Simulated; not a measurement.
# HfH2: varying the input, part 2 of 2

Aim: change settings of a sound input for HfH2 at random, sound and unsound, see how each run ends, and step back from each failure until it runs.

DFT PBE, scalar-relativistic, plane waves, PAW for the reference; the trials change it, as their inputs show.

These settings were drawn at random to show what each does; none of the numbers is a converged property of the crystal.

The input of step 2, to which the differences refer:

```yaml
crystal:
  lattice:
    - [-1.739, 1.739, 2.1805]
    - [1.739, -1.739, 2.1805]
    - [1.739, 1.739, -2.1805]
  atoms:
    - { symbol: Hf, position: [0.0, 0.0, 0.0] }
    - { symbol: H, position: [0.75, 0.25, 0.5] }
    - { symbol: H, position: [0.25, 0.75, 0.5] }
basis:
  ecutwfc: 420
kpoints:
  mp_grid: { grid: [6, 6, 6] }
hamiltonian:
  xc: pbe
scf:
  occupations: { method: gaussian, width: 0.1 }
output:
  forces: true
  stress: true
  eigenvalues: true
```

## 7. Trial 4

Edit input.yaml of step 2 so:

```diff
@@ -10,5 +10,6 @@
 basis:
-  ecutwfc: 420
+  ecutwfc: "34 Ry"
+  ecutrho_ratio: 3
 kpoints:
-  mp_grid: { grid: [6, 6, 6] }
+  mp_grid: { grid: [2, 2, 2] }
 hamiltonian:
@@ -17,2 +18,4 @@
   occupations: { method: gaussian, width: 0.1 }
+  max_iter: 80
+  convergence: { dr2_threshold: "1e-5 eV" }
 output:
```

The run is started by

```sh
> dft run input.yaml --threads 1 --pin off --max-ram 1331MiB --backend cpu --events-out ev --progress --plain --runs-dir out
```

The log of the run:

```text
Warning: basis.ecutrho_ratio = 3 (ecutrho = 1387.780698545388 eV) is below the records' recommended 1680 eV
Warning: scf.convergence.dr2_threshold = 1e-5 eV is looser than this run's default, which is 1e-7 eV or tighter. The error in the forces grows as the threshold's square root, so leave the key out unless less accurate forces are enough
Warning: output.stress: scf.convergence.dr2_threshold = 1e-5 eV is looser than the 3e-10 eV advised for a printed stress (1e-10 eV for each atom of the cell: 3). What an SCF threshold leaves in a stress goes as its square root, and in the free energy as the threshold itself, and one threshold admits the most on a small cell: of the crystals measured, under no hybrid functional and no lock of the moments, on runs that ended without the residual-converged pass, on stresses that held no estimate of that error, the worst erred by over 100 MPa in a component at 1e-7 eV an atom and by under 5 at 1e-10. Set scf.convergence.dr2_threshold to 3e-10 eV or tighter. The threshold is an SCF's pass mark: one that does not reach it within its budget of iterations ends unconverged, or closes short of it on a stop that the run arms, and scf.convergence.dr2_threshold's page says what that costs each kind of run
settings of this run that can trade accuracy for cost: basis.ecutrho_ratio < 4. Do not mix this run's numbers with those of runs without the same settings; the input reference describes each key
Warning: RAYON_NUM_THREADS=1 ignored (pool sized by the plan → 1); use --threads N
Engine: dft, x86_64-unknown-linux-gnu
Pseudopotentials: kind: paw
Pseudopotential: Hf, paw, valence charge 26, recommended cutoff 420 eV (normal), Hf.paw
Pseudopotential: H, paw, valence charge 1, recommended cutoff 420 eV (normal), H.paw
Functional definition: PBE
  parameter kappa = 0.804
  parameter beta = 0.06672455060314922
  exchange = pbe_x(kappa = kappa, mu = beta*pi^2/3)
  correlation = pbe_c(beta = beta)
Crystal: 3 atoms, lattice volume = 26.376 Å³
Basis set: ecut = 462.593566181796 eV, 603 PW (Γ), exchange–correlation on 48×48×48 points (8 copies of the dense FFT grid, shifted against one another)
Bands: 18, of which v1, the nominal top of the filled ones, is band 14 counted from 1 (13 counted from 0)
Symmetry: 16 space group operations
Space group: I4/mmm (ITA 139), of the structure as read, at distance tolerance 3.0e-5 Å
k-points: 4 of 8
Non-local potential: Hf, projectors of the file, l = 0: 3, l = 1: 2, l = 2: 2, l = 3: 3
Non-local potential: H, projectors of the file, l = 0: 2, l = 1: 1
PAW form: soft (Blöchl's): semilocal exchange-correlation on the pseudo side does not see the compensation charge
PAW one-centre angular grid: Hf, 590 points (default); XC on 64 Gauss nodes
PAW one-centre angular grid: H, 110 points (default); XC on 64 Gauss nodes
Initial density: superposition of atomic densities (neutral atoms: chi_scale 0, normalization atom), corrected by the library's trained network
Initial wavefunctions: pseudopotential atomic-orbital guess
Functional: x = pbe(κ = 0.804, μ = 0.2195149727645171), c = pbe(β = 0.06672455060314922)
SCF iter   1: F=—  HF=-15754.215138 eV  |F-HF|=—  |Δ(HF+E_count)|=         —  Δρ=2.29e-2  dr2=1.07e-1  ethr=1.77e-3  ⟨swp⟩=4.5  Hψ=286  notcnv=0
preconditioner: auto → none  [insulator: Δε(μ)=0.817 eV  Ē_g=18.756 eV  σ=0.100 eV  W_gap=0.50  n_scr=12 (ndim 8)  ℏωp=36.9 eV  f_vac=0.000  D(μ)=2.82/eV (n_scr^D=42)  ε∞_Penn≈4.9]
SCF iter   2: F=—  HF=-15754.193569 eV  |F-HF|=—  |Δ(HF+E_count)|=   2.16e-2  Δρ=9.84e-3  dr2=1.75e-2  ethr=3.84e-4  ⟨swp⟩=1.8  Hψ=107  notcnv=0
SCF iter   3: F=—  HF=-15754.192773 eV  |F-HF|=—  |Δ(HF+E_count)|=   7.95e-4  Δρ=1.47e-3  dr2=3.58e-4  ethr=6.25e-5  ⟨swp⟩=2.0  Hψ=79  notcnv=0
SCF iter   4: F=—  HF=-15754.192713 eV  |F-HF|=—  |Δ(HF+E_count)|=   6.09e-5  Δρ=6.28e-4  dr2=6.59e-5  ethr=1.28e-6  ⟨swp⟩=2.0  Hψ=129  notcnv=0
iter 5 did not close the SCF: its close was put off for the readings that it lacked (scf_convergence_deferred on its scf_iter line)
SCF iter   5: F=-15754.192639 eV  HF=-15754.192646 eV  |F-HF|=7.12e-6  |Δ(HF+E_count)|=   6.63e-5  Δρ=1.59e-4  dr2=3.81e-6  ethr=2.35e-7  ⟨swp⟩=2.0  Hψ=129  notcnv=0
SCF iter   6: F=-15754.192644 eV  HF=-15754.192645 eV  |F-HF|=5.18e-8  |Δ(HF+E_count)|=   1.73e-6  Δρ=2.11e-5  dr2=6.47e-8  ethr=1.36e-8  ⟨swp⟩=3.2  Hψ=297  notcnv=0
SCF 1 converged in 6 iterations: F = -15754.192644 eV  dr2 = 6.47e-8
SCF converged after 6 iterations
Free energy (F): -15754.192644 eV
Harris-Foulkes:  -15754.192645 eV  (|F-HF|=5.18e-8)
Internal energy: -15754.178540 eV  (E = F + TS)
E sigma→0 (E₀):  -15754.185592 eV
Entropy (-TS):   -0.014105 eV (-4.702 meV/atom)
Fermi energy:    17.876590 eV
--- Per-component energies (eV) ---
  E_band       = -3.166716
  E_kinetic    = 453.917079
  E_local      = -5354.401773  (includes V_loc(G=0)·N_el)
  E_nonlocal   = -1241.392193
  E_hartree    = 2503.252232
  E_xc         = -319.303205
  E_vxc        = -291.379411  (∫ρ·V_xc dr)
  E_paw        = -6927.965054  (= ΣΔE_a)
  E_vpaw       = 1423.605300  (= ΣTr[D̂ρ^β])
  E_aug_tail   = -0.004121  (compensation charges beyond the density's cutoff)
  E_ewald      = -4868.281503
  E_smearing   = -0.014105  (= −TS)
  E_closure    = -0.000000  (closes the sum)
  Σ components = -15754.192644   (vs F -15754.192644, Δ=0.00e0)
--- Forces (eV/Å), atoms counted from 1 ---
  atom   1  Hf    -0.00000000    -0.00000000     0.00000000
  atom   2  H      0.00000000    -0.00000000     0.00000000
  atom   3  H      0.00000000     0.00000000     0.00000000
  max |Σ_I F_I| component: 4.34e-19 eV/Å
--- Stress (GPa, compression-positive) ---
       17.884521       0.000000       0.000000
        0.000000      17.884521      -0.000000
        0.000000       0.000000     -13.236479
  P = ⅓ Tr σ = 7.5109 GPa (75.109 kbar)
--- Band table (eV) ---
  k-point 0: bands = ["-44.2071", "-12.6715", "-12.6674", "-12.6674", "5.7609", "5.8378", "5.8543", "5.8543", "5.8792", "5.8792", "5.9343", "7.1440", "17.2950", "17.8766", "17.8766", "18.7505", "20.1570", "21.4820"]
  k-point 1: bands = ["-44.1675", "-13.2206", "-12.8789", "-12.7682", "5.8353", "5.8417", "5.8485", "5.8649", "5.8670", "5.8865", "5.8955", "11.7935", "12.6913", "14.1765", "22.3221", "22.4419", "23.5737", "24.7506"]
  k-point 2: bands = ["-44.1737", "-13.2308", "-12.7811", "-12.7004", "5.8024", "5.8311", "5.8467", "5.8622", "5.8848", "5.8906", "5.9107", "10.0455", "13.2209", "17.5145", "18.9068", "22.1233", "22.8810", "23.1174"]
  k-point 3: bands = ["-44.1536", "-13.1999", "-12.9258", "-12.9258", "5.8156", "5.8409", "5.8409", "5.8692", "5.8789", "5.8946", "5.8946", "10.7738", "14.0938", "14.5089", "22.8501", "23.0021", "23.0021", "23.8890"]
settings of this run that can trade accuracy for cost: basis.ecutrho_ratio < 4. Do not mix this run's numbers with those of runs without the same settings; the input reference describes each key
```

Wall time 1.2 s (1 thread of an x86-64 CPU, shared host); peak memory 0.29 GiB.

The run converges in 6 SCF iterations on 4 irreducible k-points: energy 110 meV per atom above the reference, pressure 7.51 GPa, no gap on the mesh. It warns that the density cutoff lies under the recommended one; that the SCF threshold is loose for the forces; that the typed SCF threshold is loose for the stress.

## 8. Summary of the trials

What follows sums up all 2 parts.

| trial | keys drawn | first outcome | set back | last run, energy against the reference (per atom) | its CPU time |
| --- | --- | --- | --- | --- | --- |
| 1 | the occupations, the functional | converged | none | n/a | 2.5 s |
| 2 | the SCF limits, the k-points, the grid and accuracy keys | converged | none | -14.3 meV | 1.6 s |
| 3 | the structure, the wavefunction cutoff, the occupations, the potentials, the search for lower states | refused | the wavefunction cutoff | n/a | 5 s |
| 4 | the wavefunction cutoff, the SCF limits, the k-points, the density cutoff | converged | none | 110 meV | 1.1 s |

Of the 4 drawn inputs in this table 3 converged at once. Energies (at zero smearing) are compared only where functional, U, dispersion, potentials, charge, fields and number of atoms are the reference's. Settings here are deliberately varied, not converged.
